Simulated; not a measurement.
# HBr (singlet): B2PLYP, RKS PBE0, RPA-PBE over a scan of the distance Br1–H2, cc-pVDZ

How well do these functionals follow the top wave-function level for HBr (singlet) over a scan of the distance Br1–H2?

Computed with an electronic-structure code, Gaussian basis. Level: cc-pVDZ, all electrons in the functionals, frozen cores in the correlation of double hybrids and RPA.

The runs, in order: B2PLYP, RKS PBE0, RPA-PBE, at 1.108 Å; 1.310 Å; 1.421 Å; 1.581 Å; 1.702 Å; 1.944 Å; 2.227 Å; 2.588 Å; 3.050 Å; 3.902 Å; 4.718 Å (not every functional at every point).

16 further runs of the same task are left out: 13 that didn't finish, 3 set aside as unsound or not needed.

### Step 1. The geometry

The geometry derives from a PBE0/def2-TZVP stationary point (not a proven minimum). One bond is set to the value named and the two fragments are kept rigid. No spin-orbit coupling is included. The filled d shell of Br may be among the frozen orbitals whatever the setting's name suggests; the logs give the count.

2 atoms, charge 0, spin multiplicity 1.

Atoms are counted from 1 here; the program's logs count them from 0.

Bond lengths: Br1–H2 1.421 Å.

Coordinates:

```xyz
2

Br    0.00000    0.00000    0.00000
H     0.00000    0.00000    1.42060
```

No dispersion term is added.

The geometry shown and the zero of energy belong to the point 1.421 Å. The yardstick, FCI, and other wave-function levels (R restricted, U unrestricted, valence and pair active spaces) come from earlier runs.

### Step 2. B2PLYP, 1.108 Å

File in.yaml:

```yaml
crystal:
  periodic: [false, false, false]
  atoms:
    - {symbol: Br, position_ang: [0.000000, 0.000000, 0.000000]}
    - {symbol: H, position_ang: [0.000000, 0.000000, 1.108000]}
basis:
  gaussian: {orbitals: cc-pVDZ}
hamiltonian: {xc: {name: B2PLYP}}
correlation: {electrons: outside_noble_gas}
```

Command:

```bash
$ dft run in.yaml --threads 1 --pin off --events-out ev --progress --plain --max-ram 2393MiB
```

What it wrote:

```text
Functional definition: B2PLYP
  name "B2PLYP"
  cite "Grimme, J. Chem. Phys. 124, 034108 (2006) doi:10.1063/1.2148954"
  cite "Becke, Phys. Rev. A 38, 3098 (1988) doi:10.1103/PhysRevA.38.3098"
  cite "Lee, Yang & Parr, Phys. Rev. B 37, 785 (1988) doi:10.1103/PhysRevB.37.785"
  parameter a = 0.53
  parameter c = 0.27
  exchange = (1 - a)*b88_x + a*exact_x
  correlation = (1 - c)*lyp_c + c*(mp2_os + mp2_ss)
359 factors; integrals over basis functions are off by at most 4.7e-4 eV
mean field evaluation 1: about -70046.4691 eV, gradient 5.4e0 eV
mean field evaluation 2: about -70046.5013 eV, gradient 5.6e0 eV
mean field evaluation 4: about -70046.6078 eV, gradient 3.5e-1 eV
mean field evaluation 8: about -70046.6085 eV, gradient 1.9e-3 eV
mean field -70046.60852503 eV, -2574.1653839984 hartree, gradient 3.1e-6 eV, S^2 0.000000; 0 other end points of the search recorded, 0 dependent functions left out
14 core orbitals not correlated: weight in the atoms' cores, before any rotation towards them, 1.000 or more for the frozen orbitals, at most 0.000 for the correlated occupied ones
reference -70046.60860622 eV, -2574.1653869821 hartree; 4, 4 occupied and 14, 14 virtual orbitals, 359 factors
second order -4.02821292 eV of doubles, -0.00000000 eV of singles
Total energy: -70047.69622371 eV, -2574.2053561876 hartree
```

Run time: 0.67 s. Hardware: 1 thread of Arm Neoverse V1, shared host.

### Step 3. B2PLYP, 1.310 Å

Changes to in.yaml since step 2:

```diff
@@ -4,3 +4,3 @@
     - {symbol: Br, position_ang: [0.000000, 0.000000, 0.000000]}
-    - {symbol: H, position_ang: [0.000000, 0.000000, 1.108000]}
+    - {symbol: H, position_ang: [0.000000, 0.000000, 1.310000]}
 basis:
```

Same command.

What it wrote, shortened:

```text
Functional definition: B2PLYP
  name "B2PLYP"
  cite "Grimme, J. Chem. Phys. 124, 034108 (2006) doi:10.1063/1.2148954"
  cite "Becke, Phys. Rev. A 38, 3098 (1988) doi:10.1103/PhysRevA.38.3098"
  cite "Lee, Yang & Parr, Phys. Rev. B 37, 785 (1988) doi:10.1103/PhysRevB.37.785"
[...]
361 factors; integrals over basis functions are off by at most 1.2e-3 eV
[...]
mean field -70048.75113546 eV, -2574.2441234793 hartree, gradient 6.7e-6 eV, S^2 0.000000; 0 other end points of the search recorded, 0 dependent functions left out
14 core orbitals not correlated: weight in the atoms' cores, before any rotation towards them, 1.000 or more for the frozen orbitals, at most 0.000 for the correlated occupied ones
reference -70048.75122002 eV, -2574.2441265867 hartree; 4, 4 occupied and 14, 14 virtual orbitals, 361 factors
second order -4.09605424 eV of doubles, -0.00000000 eV of singles
Total energy: -70049.85715466 eV, -2574.2847689353 hartree
```

Wall time 0.69 s (1 thread of Arm Neoverse V1, shared host).

### Step 4. B2PLYP, 1.421 Å

Changes to in.yaml since step 3:

```diff
@@ -4,3 +4,3 @@
     - {symbol: Br, position_ang: [0.000000, 0.000000, 0.000000]}
-    - {symbol: H, position_ang: [0.000000, 0.000000, 1.310000]}
+    - {symbol: H, position_ang: [0.000000, 0.000000, 1.420600]}
 basis:
```

The command is unchanged.

What it wrote, shortened:

```text
Functional definition: B2PLYP
  name "B2PLYP"
  cite "Grimme, J. Chem. Phys. 124, 034108 (2006) doi:10.1063/1.2148954"
  cite "Becke, Phys. Rev. A 38, 3098 (1988) doi:10.1103/PhysRevA.38.3098"
  cite "Lee, Yang & Parr, Phys. Rev. B 37, 785 (1988) doi:10.1103/PhysRevB.37.785"
[...]
361 factors; integrals over basis functions are off by at most 8.0e-4 eV
[...]
mean field -70048.95554800 eV, -2574.2516355016 hartree, gradient 5.3e-7 eV, S^2 0.000000; 0 other end points of the search recorded, 0 dependent functions left out
14 core orbitals not correlated: weight in the atoms' cores, before any rotation towards them, 1.000 or more for the frozen orbitals, at most 0.000 for the correlated occupied ones
reference -70048.95563467 eV, -2574.2516386867 hartree; 4, 4 occupied and 14, 14 virtual orbitals, 361 factors
second order -4.14231447 eV of doubles, -0.00000000 eV of singles
Total energy: -70050.07405958 eV, -2574.2927400439 hartree
```

It took 0.91 s on 1 thread of Arm Neoverse V1, shared host.

### Step 5. B2PLYP, 1.581 Å

Changes to in.yaml since step 4:

```diff
@@ -4,3 +4,3 @@
     - {symbol: Br, position_ang: [0.000000, 0.000000, 0.000000]}
-    - {symbol: H, position_ang: [0.000000, 0.000000, 1.420600]}
+    - {symbol: H, position_ang: [0.000000, 0.000000, 1.581000]}
 basis:
```

The command is unchanged.

What it wrote, shortened:

```text
Functional definition: B2PLYP
  name "B2PLYP"
  cite "Grimme, J. Chem. Phys. 124, 034108 (2006) doi:10.1063/1.2148954"
  cite "Becke, Phys. Rev. A 38, 3098 (1988) doi:10.1103/PhysRevA.38.3098"
  cite "Lee, Yang & Parr, Phys. Rev. B 37, 785 (1988) doi:10.1103/PhysRevB.37.785"
[...]
361 factors; integrals over basis functions are off by at most 1.6e-3 eV
[...]
mean field -70048.69120380 eV, -2574.2419210314 hartree, gradient 3.4e-7 eV, S^2 0.000000; 0 other end points of the search recorded, 0 dependent functions left out
14 core orbitals not correlated: weight in the atoms' cores, before any rotation towards them, 1.000 or more for the frozen orbitals, at most 0.000 for the correlated occupied ones
reference -70048.69129102 eV, -2574.2419242366 hartree; 4, 4 occupied and 14, 14 virtual orbitals, 361 factors
second order -4.22260841 eV of doubles, -0.00000000 eV of singles
Total energy: -70049.83139529 eV, -2574.2838222958 hartree
```

It took 0.72 s on 1 thread of Arm Neoverse V1, shared host.

From 1.421 Å: +23.4 kJ/mol.

### Step 6. B2PLYP, 1.702 Å

Changes to in.yaml since step 5:

```diff
@@ -4,3 +4,3 @@
     - {symbol: Br, position_ang: [0.000000, 0.000000, 0.000000]}
-    - {symbol: H, position_ang: [0.000000, 0.000000, 1.581000]}
+    - {symbol: H, position_ang: [0.000000, 0.000000, 1.702000]}
 basis:
```

Launched as before.

What it wrote, shortened:

```text
Functional definition: B2PLYP
  name "B2PLYP"
  cite "Grimme, J. Chem. Phys. 124, 034108 (2006) doi:10.1063/1.2148954"
  cite "Becke, Phys. Rev. A 38, 3098 (1988) doi:10.1103/PhysRevA.38.3098"
  cite "Lee, Yang & Parr, Phys. Rev. B 37, 785 (1988) doi:10.1103/PhysRevB.37.785"
[...]
363 factors; integrals over basis functions are off by at most 7.8e-4 eV
[...]
mean field -70048.27077788 eV, -2574.2264706639 hartree, gradient 7.9e-7 eV, S^2 0.000000; 0 other end points of the search recorded, 0 dependent functions left out
14 core orbitals not correlated: weight in the atoms' cores, before any rotation towards them, 1.000 or more for the frozen orbitals, at most 0.000 for the correlated occupied ones
reference -70048.27086439 eV, -2574.2264738431 hartree; 4, 4 occupied and 14, 14 virtual orbitals, 363 factors
second order -4.29677525 eV of doubles, -0.00000000 eV of singles
Total energy: -70049.43099371 eV, -2574.2691078091 hartree
```

Wall time 0.72 s (1 thread of Arm Neoverse V1, shared host).

From 1.421 Å: +62.0 kJ/mol.

### Step 7. B2PLYP, 1.944 Å

File in.yaml:

```yaml
crystal:
  periodic: [false, false, false]
  atoms:
    - {symbol: Br, position_ang: [0.000000, 0.000000, 0.000000]}
    - {symbol: H, position_ang: [0.000000, 0.000000, 1.944000]}
basis:
  gaussian: {orbitals: cc-pVDZ}
magnetization: {spin_polarized: true, initial_magnetization: 0}
hamiltonian: {xc: {name: B2PLYP}}
correlation: {electrons: outside_noble_gas}
```

The command is unchanged.

What it wrote, shortened:

```text
Functional definition: B2PLYP
  name "B2PLYP"
  cite "Grimme, J. Chem. Phys. 124, 034108 (2006) doi:10.1063/1.2148954"
  cite "Becke, Phys. Rev. A 38, 3098 (1988) doi:10.1103/PhysRevA.38.3098"
  cite "Lee, Yang & Parr, Phys. Rev. B 37, 785 (1988) doi:10.1103/PhysRevB.37.785"
[...]
361 factors; integrals over basis functions are off by at most 1.6e-3 eV
[...]
mean field -70047.24333424 eV, -2574.1887128063 hartree, gradient 1.1e-6 eV, S^2 0.000000; 2 other end points of the search recorded, 0 dependent functions left out
14 core orbitals not correlated: weight in the atoms' cores, before any rotation towards them, 1.000 or more for the frozen orbitals, at most 0.000 for the correlated occupied ones
reference -70047.24342139 eV, -2574.1887160091 hartree; 4, 4 occupied and 14, 14 virtual orbitals, 361 factors
second order -4.49273658 eV of doubles, -0.00000000 eV of singles
Total energy: -70048.45646027 eV, -2574.2332943657 hartree
```

It took 1.1 s on 1 thread of Arm Neoverse V1, shared host.

From the report: ⟨S²⟩ of the determinant 0.000 (pure singlet: 0.00).

From 1.421 Å: +156.1 kJ/mol.

### Step 8. B2PLYP, 2.227 Å

Changes to in.yaml since step 7:

```diff
@@ -4,3 +4,3 @@
     - {symbol: Br, position_ang: [0.000000, 0.000000, 0.000000]}
-    - {symbol: H, position_ang: [0.000000, 0.000000, 1.944000]}
+    - {symbol: H, position_ang: [0.000000, 0.000000, 2.227000]}
 basis:
```

Same command.

What it wrote, shortened:

```text
Functional definition: B2PLYP
  name "B2PLYP"
  cite "Grimme, J. Chem. Phys. 124, 034108 (2006) doi:10.1063/1.2148954"
  cite "Becke, Phys. Rev. A 38, 3098 (1988) doi:10.1103/PhysRevA.38.3098"
  cite "Lee, Yang & Parr, Phys. Rev. B 37, 785 (1988) doi:10.1103/PhysRevB.37.785"
[...]
359 factors; integrals over basis functions are off by at most 2.0e-3 eV
[...]
mean field -70046.25737087 eV, -2574.1524793210 hartree, gradient 3.1e-6 eV, S^2 0.430812; 4 other end points of the search recorded, 0 dependent functions left out
14 core orbitals not correlated: weight in the atoms' cores, before any rotation towards them, 1.000 or more for the frozen orbitals, at most 0.000 for the correlated occupied ones
reference -70046.25746512 eV, -2574.1524827847 hartree; 4, 4 occupied and 14, 14 virtual orbitals, 359 factors
second order -3.76524730 eV of doubles, -0.00000000 eV of singles
Total energy: -70047.27408190 eV, -2574.1898427620 hartree
```

Run time: 1.9 s. Hardware: 1 thread of Arm Neoverse V1, shared host.

From the report: ⟨S²⟩ of the determinant 0.431 (pure singlet: 0.00).

From 1.421 Å: +270.2 kJ/mol.

### Step 9. B2PLYP, 2.588 Å

Changes to in.yaml since step 8:

```diff
@@ -4,3 +4,3 @@
     - {symbol: Br, position_ang: [0.000000, 0.000000, 0.000000]}
-    - {symbol: H, position_ang: [0.000000, 0.000000, 2.227000]}
+    - {symbol: H, position_ang: [0.000000, 0.000000, 2.588000]}
 basis:
```

Launched as before.

What it wrote, shortened:

```text
Functional definition: B2PLYP
  name "B2PLYP"
  cite "Grimme, J. Chem. Phys. 124, 034108 (2006) doi:10.1063/1.2148954"
  cite "Becke, Phys. Rev. A 38, 3098 (1988) doi:10.1103/PhysRevA.38.3098"
  cite "Lee, Yang & Parr, Phys. Rev. B 37, 785 (1988) doi:10.1103/PhysRevB.37.785"
[...]
360 factors; integrals over basis functions are off by at most 6.2e-4 eV
[...]
mean field -70045.72068490 eV, -2574.1327564754 hartree, gradient 1.5e-6 eV, S^2 0.793361; 8 other end points of the search recorded, 0 dependent functions left out
14 core orbitals not correlated: weight in the atoms' cores, before any rotation towards them, 1.000 or more for the frozen orbitals, at most 0.000 for the correlated occupied ones
reference -70045.72078803 eV, -2574.1327602653 hartree; 4, 4 occupied and 14, 14 virtual orbitals, 360 factors
second order -3.25688094 eV of doubles, -0.00000000 eV of singles
Total energy: -70046.60014588 eV, -2574.1650760703 hartree
```

Run time: 3 s. Hardware: 1 thread of Arm Neoverse V1, shared host.

From the report: ⟨S²⟩ of the determinant 0.793 (pure singlet: 0.00). The determinant is far from a pure spin state, so its energy mixes those of several spin states (harmless only where they are near-degenerate, as at dissociation).

From 1.421 Å: +335.2 kJ/mol.

### Step 10. B2PLYP, 3.050 Å

Changes to in.yaml since step 9:

```diff
@@ -4,3 +4,3 @@
     - {symbol: Br, position_ang: [0.000000, 0.000000, 0.000000]}
-    - {symbol: H, position_ang: [0.000000, 0.000000, 2.588000]}
+    - {symbol: H, position_ang: [0.000000, 0.000000, 3.050000]}
 basis:
```

The command is unchanged.

What it wrote, shortened:

```text
Functional definition: B2PLYP
  name "B2PLYP"
  cite "Grimme, J. Chem. Phys. 124, 034108 (2006) doi:10.1063/1.2148954"
  cite "Becke, Phys. Rev. A 38, 3098 (1988) doi:10.1103/PhysRevA.38.3098"
  cite "Lee, Yang & Parr, Phys. Rev. B 37, 785 (1988) doi:10.1103/PhysRevB.37.785"
[...]
360 factors; integrals over basis functions are off by at most 3.3e-4 eV
[...]
mean field -70045.49541133 eV, -2574.1244778245 hartree, gradient 2.6e-6 eV, S^2 0.947030; 10 other end points of the search recorded, 0 dependent functions left out
14 core orbitals not correlated: weight in the atoms' cores, before any rotation towards them, 1.000 or more for the frozen orbitals, at most 0.000 for the correlated occupied ones
reference -70045.49552311 eV, -2574.1244819321 hartree; 4, 4 occupied and 14, 14 virtual orbitals, 360 factors
second order -3.10244040 eV of doubles, -0.00000000 eV of singles
Total energy: -70046.33318202 eV, -2574.1552653292 hartree
```

Wall time 4.1 s (1 thread of Arm Neoverse V1, shared host).

From the report: ⟨S²⟩ of the determinant 0.947 (pure singlet: 0.00). The determinant is far from a pure spin state, so its energy mixes those of several spin states (harmless only where they are near-degenerate, as at dissociation).

From 1.421 Å: +360.9 kJ/mol.

### Step 11. B2PLYP, 3.902 Å

Changes to in.yaml since step 10:

```diff
@@ -4,3 +4,3 @@
     - {symbol: Br, position_ang: [0.000000, 0.000000, 0.000000]}
-    - {symbol: H, position_ang: [0.000000, 0.000000, 3.050000]}
+    - {symbol: H, position_ang: [0.000000, 0.000000, 3.902000]}
 basis:
```

The command is unchanged.

What it wrote, shortened:

```text
Functional definition: B2PLYP
  name "B2PLYP"
  cite "Grimme, J. Chem. Phys. 124, 034108 (2006) doi:10.1063/1.2148954"
  cite "Becke, Phys. Rev. A 38, 3098 (1988) doi:10.1103/PhysRevA.38.3098"
  cite "Lee, Yang & Parr, Phys. Rev. B 37, 785 (1988) doi:10.1103/PhysRevB.37.785"
[...]
358 factors; integrals over basis functions are off by at most 2.2e-4 eV
[...]
mean field -70045.41276138 eV, -2574.1214404948 hartree, gradient 2.3e-9 eV, S^2 0.998597; 7 other end points of the search recorded, 0 dependent functions left out
14 core orbitals not correlated: weight in the atoms' cores, before any rotation towards them, 1.000 or more for the frozen orbitals, at most 0.000 for the correlated occupied ones
reference -70045.41288647 eV, -2574.1214450915 hartree; 4, 4 occupied and 14, 14 virtual orbitals, 358 factors
second order -3.05949066 eV of doubles, -0.00000000 eV of singles
Total energy: -70046.23894894 eV, -2574.1518023276 hartree
```

It took 6 s on 1 thread of Arm Neoverse V1, shared host.

From the report: ⟨S²⟩ of the determinant 0.999 (pure singlet: 0.00). The determinant is far from a pure spin state, so its energy mixes those of several spin states (harmless only where they are near-degenerate, as at dissociation).

From 1.421 Å: +370.0 kJ/mol.

### Step 12. B2PLYP, 4.718 Å

Changes to in.yaml since step 11:

```diff
@@ -4,3 +4,3 @@
     - {symbol: Br, position_ang: [0.000000, 0.000000, 0.000000]}
-    - {symbol: H, position_ang: [0.000000, 0.000000, 3.902000]}
+    - {symbol: H, position_ang: [0.000000, 0.000000, 4.718000]}
 basis:
```

The command is unchanged.

What it wrote, shortened:

```text
Functional definition: B2PLYP
  name "B2PLYP"
  cite "Grimme, J. Chem. Phys. 124, 034108 (2006) doi:10.1063/1.2148954"
  cite "Becke, Phys. Rev. A 38, 3098 (1988) doi:10.1103/PhysRevA.38.3098"
  cite "Lee, Yang & Parr, Phys. Rev. B 37, 785 (1988) doi:10.1103/PhysRevB.37.785"
[...]
358 factors; integrals over basis functions are off by at most 2.3e-4 eV
[...]
mean field -70045.40460564 eV, -2574.1211407768 hartree, gradient 2.8e-6 eV, S^2 1.002444; 7 other end points of the search recorded, 0 dependent functions left out
14 core orbitals not correlated: weight in the atoms' cores, before any rotation towards them, 1.000 or more for the frozen orbitals, at most 0.000 for the correlated occupied ones
reference -70045.40474707 eV, -2574.1211459742 hartree; 4, 4 occupied and 14, 14 virtual orbitals, 358 factors
second order -3.05597927 eV of doubles, -0.00000000 eV of singles
Total energy: -70046.22986147 eV, -2574.1514683691 hartree
```

It took 6.5 s on 1 thread of Arm Neoverse V1, shared host.

From the report: ⟨S²⟩ of the determinant 1.002 (pure singlet: 0.00). The determinant is far from a pure spin state, so its energy mixes those of several spin states (harmless only where they are near-degenerate, as at dissociation).

From 1.421 Å: +370.9 kJ/mol.

### Step 13. RKS PBE0, 1.944 Å

File in.yaml:

```yaml
crystal:
  periodic: [false, false, false]
  atoms:
    - {symbol: Br, position_ang: [0.000000, 0.000000, 0.000000]}
    - {symbol: H, position_ang: [0.000000, 0.000000, 1.944000]}
basis:
  gaussian: {orbitals: cc-pVDZ}
hamiltonian: {xc: {name: PBE0}}
```

Launched as before.

What it wrote:

```text
Functional definition: PBE0
  name "PBE0"
  cite "Adamo & Barone, J. Chem. Phys. 110, 6158 (1999) doi:10.1063/1.478522"
  cite "Perdew, Burke & Ernzerhof, Phys. Rev. Lett. 77, 3865 (1996) doi:10.1103/PhysRevLett.77.3865"
  parent pbe
  parameter a = 0.25
  parameter kappa = 0.804
  parameter beta = 0.06672455060314922
  exchange = (1 - a)*pbe_x(kappa = kappa, mu = beta*pi^2/3) + a*exact_x
  correlation = pbe_c(beta = beta)
361 factors; integrals over basis functions are off by at most 1.6e-3 eV
mean field evaluation 1: about -70051.6904 eV, gradient 9.6e0 eV
mean field evaluation 2: about -70051.2629 eV, gradient 1.5e1 eV
mean field evaluation 4: about -70052.1449 eV, gradient 6.5e-1 eV
mean field evaluation 8: about -70052.1506 eV, gradient 1.3e-3 eV
mean field -70052.15063675 eV, -2574.3690528476 hartree, gradient 6.3e-5 eV, S^2 0.000000; 0 other end points of the search recorded, 0 dependent functions left out
reference -70052.15064948 eV, -2574.3690533152 hartree; 18, 18 occupied and 14, 14 virtual orbitals, 361 factors
Total energy: -70052.15064948 eV, -2574.3690533152 hartree
```

Run time: 0.55 s. Hardware: 1 thread of Arm Neoverse V1, shared host.

### Step 14. RKS PBE0, 2.227 Å

File in.yaml:

```yaml
crystal:
  periodic: [false, false, false]
  atoms:
    - {symbol: Br, position_ang: [0.000000, 0.000000, 0.000000]}
    - {symbol: H, position_ang: [0.000000, 0.000000, 2.227000]}
basis:
  gaussian: {orbitals: cc-pVDZ}
hamiltonian: {xc: {name: PBE0}}
```

The command is unchanged.

What it wrote:

```text
Functional definition: PBE0
  name "PBE0"
  cite "Adamo & Barone, J. Chem. Phys. 110, 6158 (1999) doi:10.1063/1.478522"
  cite "Perdew, Burke & Ernzerhof, Phys. Rev. Lett. 77, 3865 (1996) doi:10.1103/PhysRevLett.77.3865"
  parent pbe
  parameter a = 0.25
  parameter kappa = 0.804
  parameter beta = 0.06672455060314922
  exchange = (1 - a)*pbe_x(kappa = kappa, mu = beta*pi^2/3) + a*exact_x
  correlation = pbe_c(beta = beta)
359 factors; integrals over basis functions are off by at most 2.0e-3 eV
mean field evaluation 1: about -70050.0499 eV, gradient 1.3e1 eV
mean field evaluation 2: about -70047.5752 eV, gradient 2.7e1 eV
mean field evaluation 4: about -70051.0225 eV, gradient 4.4e-1 eV
mean field evaluation 8: about -70051.0252 eV, gradient 7.3e-3 eV
mean field -70051.02518616 eV, -2574.3276933010 hartree, gradient 8.6e-5 eV, S^2 0.000000; 0 other end points of the search recorded, 0 dependent functions left out
reference -70051.02519947 eV, -2574.3276937903 hartree; 18, 18 occupied and 14, 14 virtual orbitals, 359 factors
Total energy: -70051.02519947 eV, -2574.3276937903 hartree
```

It took 0.54 s on 1 thread of Arm Neoverse V1, shared host.

### Step 15. RKS PBE0, 2.588 Å

File in.yaml:

```yaml
crystal:
  periodic: [false, false, false]
  atoms:
    - {symbol: Br, position_ang: [0.000000, 0.000000, 0.000000]}
    - {symbol: H, position_ang: [0.000000, 0.000000, 2.588000]}
basis:
  gaussian: {orbitals: cc-pVDZ}
hamiltonian: {xc: {name: PBE0}}
```

The command is unchanged.

What it wrote:

```text
Functional definition: PBE0
  name "PBE0"
  cite "Adamo & Barone, J. Chem. Phys. 110, 6158 (1999) doi:10.1063/1.478522"
  cite "Perdew, Burke & Ernzerhof, Phys. Rev. Lett. 77, 3865 (1996) doi:10.1103/PhysRevLett.77.3865"
  parent pbe
  parameter a = 0.25
  parameter kappa = 0.804
  parameter beta = 0.06672455060314922
  exchange = (1 - a)*pbe_x(kappa = kappa, mu = beta*pi^2/3) + a*exact_x
  correlation = pbe_c(beta = beta)
360 factors; integrals over basis functions are off by at most 6.2e-4 eV
mean field evaluation 1: about -70047.6987 eV, gradient 1.7e1 eV
mean field evaluation 2: about -70039.8918 eV, gradient 4.0e1 eV
mean field evaluation 4: about -70049.8135 eV, gradient 3.2e0 eV
mean field evaluation 8: about -70049.8678 eV, gradient 3.6e-1 eV
mean field evaluation 16: about -70049.8685 eV, gradient 9.1e-6 eV
mean field -70049.86847908 eV, -2574.2851851001 hartree, gradient 9.1e-6 eV, S^2 0.000000; 0 other end points of the search recorded, 0 dependent functions left out
reference -70049.86849367 eV, -2574.2851856361 hartree; 18, 18 occupied and 14, 14 virtual orbitals, 360 factors
Total energy: -70049.86849367 eV, -2574.2851856361 hartree
```

It took 0.54 s on 1 thread of Arm Neoverse V1, shared host.

(Continued in part 2 of 2.)
